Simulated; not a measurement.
# Si: stress in a strained cell

Si is deformed so: equal xx and yy strain of -2 %. What stress and forces result, by LAPW, PAW and all-electron datasets made for the crystal?

Method: DFT LDA, scalar-relativistic.

### Step 1. The starting structure

It takes space group Imma (No. 74, orthorhombic). Conventional cell: a = 4.502 Å, b = 4.737 Å, c = 2.550 Å, α = 90.00°, β = 90.00°, γ = 90.00°. Si (site symmetry mm2) has 8 Si at 2.39 to 2.74 Å as nearest neighbours.

As a file:

```xyz
2
Lattice="-2.2510 2.3685 1.2750 2.2510 -2.3685 1.2750 2.2510 2.3685 -1.2750" Properties=species:S:1:pos:R:3 pbc="T T T"
Si    0.0000    1.1843    1.4204
Si    2.2510    1.1843   -0.1453
```

Atoms are numbered in the order of the input: Si1, Si2.

### Step 2. The deformed structure

Space group Imma before, Imma after.

### Step 3. Full-potential LAPW

input.yaml

```yaml
crystal:
  lattice:
    - [-2.20598, 2.32113, 1.275]
    - [2.20598, -2.32113, 1.275]
    - [2.20598, 2.32113, -1.275]
  atoms:
    - { symbol: Si, position: [0.807, 0.557, 0.25] }
    - { symbol: Si, position: [0.193, 0.443, 0.75] }
kpoints:
  mp_grid: { grid: [16, 16, 16] }
  band_path:
    path:
      - [0.0, 0.0, 0.0]
      - [0.5, -0.5, 0.5]
      - [0.4758105458, -0.4758105458, 0.5241894542]
      - [-0.4758105458, 0.4758105458, 0.4758105458]
      - [0.0, 0.0, 0.0]
      - [0.3254330119, 0.3254330119, -0.3254330119]
      - [0.6745669881, -0.3254330119, 0.3254330119]
      - [0.5, -0.5, 0.5]
      - [0.0, 0.0, 0.0]
    npoints: 5
scf:
  occupations: { method: fermi_dirac, width: 0.05 }
hamiltonian:
  xc: lda
  pseudopotentials: { kind: all_electron, lapw: { basis_error: 0.0005 } }
output:
  forces: true
  stress: true
  eigenvalues: true
```

Run with:

```bash
dft run input.yaml --threads 1 --pin off --max-ram 3072MiB --backend cpu --events-out ev --progress --plain --runs-dir out
```

The log of the run, shortened:

```text
LAPW: plane waves up to 8.064 Å⁻¹, error target 5.0e-4 eV per atom; small_component_spin mean_spin; Si in spheres of 1.170 Å, 12 of its electrons in bands, Dirac shells []
[...]
Pseudopotentials: kind: all_electron
Pseudopotential: Si, LAPW, valence charge 12, Koelling and Harmon's equation, gaussian nucleus
Functional definition: SPW92
[...]
Crystal: 2 atoms, lattice volume = 26.114 Å³
Basis set: ecut = 247.77016100610535 eV, 255 PW (Γ), FFT grids on a1+a2, a2, a3, exchange–correlation at level 2
Bands: 16, of which v1, the nominal top of the filled ones, is band 12 counted from 1 (11 counted from 0)
Symmetry: 8 space group operations
Space group: Imma (ITA 74), of the structure as read, at distance tolerance 3.0e-5 Å
k-points: 621 of 4096
[...]
SCF iter   1: F=—  HF=-15729.794536 eV  |F-HF|=—  |Δ(HF+E_count)|=         —  Δρ=2.72e-2  dr2=1.07e-1  ethr=4.45e-4  ⟨swp⟩=2.8  Hψ=70697  notcnv=0
[...]
the basis was enlarged: its passes take 55.8 KiB over the memory plan, 1 of 1 planned eigensolver slots
[...]
SCF iter   6: F=-15729.764286 eV  HF=-15729.764286 eV  |F-HF|=5.13e-10  |Δ(HF+E_count)|=   1.05e-8  Δρ=2.04e-6  dr2=8.78e-10  ethr=4.39e-10  ⟨swp⟩=2.0  Hψ=26086  notcnv=0
[...]
NSCF: frozen V_eff on 41 k-points
SCF converged after 6 iterations
Free energy (F): -15729.764286 eV
[...]
E sigma→0 (E₀):  -15729.761278 eV
Entropy (-TS):   -0.006015 eV (-3.008 meV/atom)
Fermi energy:    13.551638 eV
[...]
--- Forces (eV/Å), atoms counted from 1 ---
  atom   1  Si     0.00000000     0.00000000    -0.01703772
  atom   2  Si     0.00000000     0.00000000     0.01703772
[...]
--- Stress (GPa, compression-positive) ---
       17.184163       0.000000       0.000000
        0.000000      22.897695       0.000000
        0.000000       0.000000      14.635904
  P = ⅓ Tr σ = 18.2393 GPa (182.393 kbar)
--- Band table (eV; the first three rows and the last of 621) ---
  k-point 0: bands = ["-119.7039", "-119.6962", "-76.5622", "-76.5579", "-76.5563", "-76.5433", "-76.5304", "-76.4999", "-1.5830", "10.6689", "11.1212", "12.3176", "14.5925", "21.4383", "23.2183", "23.4921"]
[...]
```

Wall time 27 s (1 thread of Intel Xeon 6975P-C (Granite Rapids), shared host); peak memory 0.74 GiB.

Result: pressure 18.24 GPa; no gap; largest force 0.017 eV/Å.

### Step 4. PAW with frozen cores

input.yaml

```yaml
crystal:
  lattice:
    - [-2.20598, 2.32113, 1.275]
    - [2.20598, -2.32113, 1.275]
    - [2.20598, 2.32113, -1.275]
  atoms:
    - { symbol: Si, position: [0.807, 0.557, 0.25] }
    - { symbol: Si, position: [0.193, 0.443, 0.75] }
kpoints:
  mp_grid: { grid: [16, 16, 16] }
scf:
  occupations: { method: fermi_dirac, width: 0.05 }
hamiltonian:
  xc: lda
  pseudopotentials: { kind: paw }
output:
  forces: true
  stress: true
  eigenvalues: true
  efg: { contact_densities: true }
```

Run with:

```bash
dft run input.yaml --threads 1 --pin off --max-ram 3072MiB --backend cpu --events-out ev --progress --plain --runs-dir out
```

The log of the run, shortened:

```text
[...]
Pseudopotentials: kind: paw
Pseudopotential: Si, paw, valence charge 4, recommended cutoff 420 eV (normal)
Functional definition: SPW92
[...]
Crystal: 2 atoms, lattice volume = 26.114 Å³
Basis set: ecut = 420 eV, 513 PW (Γ)
Bands: 8, of which v1, the nominal top of the filled ones, is band 4 counted from 1 (3 counted from 0)
Symmetry: 8 space group operations
Space group: Imma (ITA 74), of the structure as read, at distance tolerance 3.0e-5 Å
k-points: 621 of 4096
[...]
SCF iter   1: F=—  HF=-1216.698934 eV  |F-HF|=—  |Δ(HF+E_count)|=         —  Δρ=5.93e-3  dr2=8.18e-3  ethr=1.77e-3  ⟨swp⟩=5.2  Hψ=40645  notcnv=0
[...]
SCF iter   6: F=-1216.694927 eV  HF=-1216.694927 eV  |F-HF|=3.41e-12  |Δ(HF+E_count)|=  2.82e-10  Δρ=4.12e-7  dr2=1.70e-11  ethr=3.05e-11  ⟨swp⟩=1.5  Hψ=15828  notcnv=0
[...]
SCF converged after 6 iterations
Free energy (F): -1216.694927 eV
[...]
Entropy (-TS):   -0.006019 eV (-3.009 meV/atom)
Fermi energy:    11.652338 eV
[...]
--- Forces (eV/Å), atoms counted from 1 ---
  atom   1  Si     0.00000000     0.00000000    -0.01834515
  atom   2  Si     0.00000000     0.00000000     0.01834515
[...]
--- Stress (GPa, compression-positive) ---
       17.238562       0.000000       0.000000
        0.000000      22.986500       0.000000
        0.000000       0.000000      14.667713
  P = ⅓ Tr σ = 18.2976 GPa (182.976 kbar)
--- PAW observables at the nuclei: V_zz in 10²¹ V/m², potentials from the cell's mean, atoms counted from 1 ---
  atom   1  Si V_zz =    -2.962684   η = 0.4037   by run symmetry: allowed
            electrostatic potential = -1364.673126 V   contact ρ = 12694.768549 e/Å³
  atom   2  Si V_zz =    -2.962684   η = 0.4037   by run symmetry: allowed
            electrostatic potential = -1364.673126 V   contact ρ = 12694.768549 e/Å³
--- Band table (eV; the first three rows and the last of 621) ---
  k-point 0: bands = ["-3.4822", "8.7710", "9.2241", "10.4188", "12.6870", "19.5355", "21.3182", "21.5917"]
[...]
```

Run time: 3.8 s. Hardware: 1 thread of Intel Xeon 6975P-C (Granite Rapids), shared host; peak memory 0.45 GiB.

This run gives: pressure 18.30 GPa; no gap; largest force 0.018 eV/Å; Vzz Si1 -2.96 (η = 0.40) (10²¹ V/m²).

### Step 5. Datasets made for this crystal

Changes to input.yaml since step 4:

```diff
@@ -14,3 +14,3 @@
   xc: lda
-  pseudopotentials: { kind: paw }
+  pseudopotentials: { kind: all_electron, datasets: crystal }
 output:
```

Run with:

```bash
dft run input.yaml --threads 1 --pin off --max-ram 3072MiB --backend cpu --events-out ev --progress --plain --runs-dir out
```

The log of the run, shortened:

```text
[...]
band count auto-derived: 10 (N_el = 8.0; filled up to band 4; 8 by the electrons, moments and atoms)
[...]
Pseudopotentials: kind: all_electron
Pseudopotential: Si, paw, valence charge 12, recommended cutoff 220 eV (normal), Koelling and Harmon's equation, gaussian nucleus
Functional definition: SPW92
[...]
Crystal: 2 atoms, lattice volume = 26.114 Å³
Basis set: ecut = 220 eV, 191 PW (Γ)
Bands: 10, of which v1, the nominal top of the filled ones, is band 4 counted from 1 (3 counted from 0)
Symmetry: 8 space group operations
Space group: Imma (ITA 74), of the structure as read, at distance tolerance 3.0e-5 Å
k-points: 621 of 4096
[...]
SCF iter   1: F=—  HF=-15729.698025 eV  |F-HF|=—  |Δ(HF+E_count)|=         —  Δρ=3.05e-2  dr2=1.36e-1  ethr=1.58e-3  ⟨swp⟩=3.5  Hψ=42792  notcnv=0
[...]
--- Forces (eV/Å), atoms counted from 1 ---
  atom   1  Si     0.00000000     0.00000000    -0.01709782
  atom   2  Si     0.00000000     0.00000000     0.01709782
[...]
--- Stress (GPa, compression-positive) ---
       17.181777       0.000000       0.000000
        0.000000      22.895330       0.000000
        0.000000       0.000000      14.632775
  P = ⅓ Tr σ = 18.2366 GPa (182.366 kbar)
  It holds what live shells' own plane waves past their cutoff add
--- PAW observables at the nuclei: V_zz in 10²¹ V/m², potentials from the cell's mean, atoms counted from 1 ---
  atom   1  Si V_zz =    -2.939659   η = 0.4004   by run symmetry: allowed
            electrostatic potential = -1361.359230 V   contact ρ = 12703.581058 e/Å³
  atom   2  Si V_zz =    -2.939659   η = 0.4004   by run symmetry: allowed
            electrostatic potential = -1361.359230 V   contact ρ = 12703.581058 e/Å³
--- Band table (eV; the first three rows and the last of 621) ---
  k-point 0: bands = ["-1.5830", "10.6689", "11.1211", "12.3177", "14.5925", "21.4385", "23.2182", "23.4921"]
[...]
```

Run time: 11 s. Hardware: 1 thread of Intel Xeon 6975P-C (Granite Rapids), shared host; peak memory 0.56 GiB.

Result: pressure 18.24 GPa; no gap; largest force 0.017 eV/Å; Vzz Si1 -2.94 (η = 0.40) (10²¹ V/m²).

### Step 6. Side by side

Stress (GPa, compression positive):

```
          method     xx     yy     zz    yz    xz    xy
            LAPW  17.18  22.90  14.64  0.00  0.00  0.00
             PAW  17.24  22.99  14.67  0.00  0.00  0.00
crystal datasets  17.18  22.90  14.63  0.00  0.00  0.00
```

Forces (eV/Å):

```
atom  LAPW x  LAPW y  LAPW z  PAW x  PAW y   PAW z  crystal datasets x  crystal datasets y  crystal datasets z
 Si1   0.000   0.000  -0.017  0.000  0.000  -0.018               0.000               0.000              -0.017
 Si2   0.000   0.000   0.017  0.000  0.000   0.018               0.000               0.000               0.017
```

| method | pressure (GPa) | largest force (eV/Å) | Vzz Si1 (10²¹ V/m²) | SCF cycles, all passes |
| --- | --- | --- | --- | --- |
| LAPW | 18.24 | 0.017 | – | 6 |
| PAW | 18.30 | 0.018 | -2.96 | 6 |
| crystal datasets | 18.24 | 0.017 | -2.94 | 6 |

### Step 7. Results

```
                                 quantity                                              value
                                 pressure  LAPW 18.24, PAW 18.30, crystal datasets 18.24 GPa
largest shear or deviatoric stress (LAPW)                                           4.66 GPa
```

In words: The largest part of the stress beyond the pressure is 4.66 GPa in size, in the yy component; the atoms are carried along and not relaxed. No run of the undeformed cell stands beside it, so the pressure holds what the given cell had before the change. PAW: stress within 0.09 GPa of LAPW. Crystal datasets: stress within 0.01 GPa of LAPW.
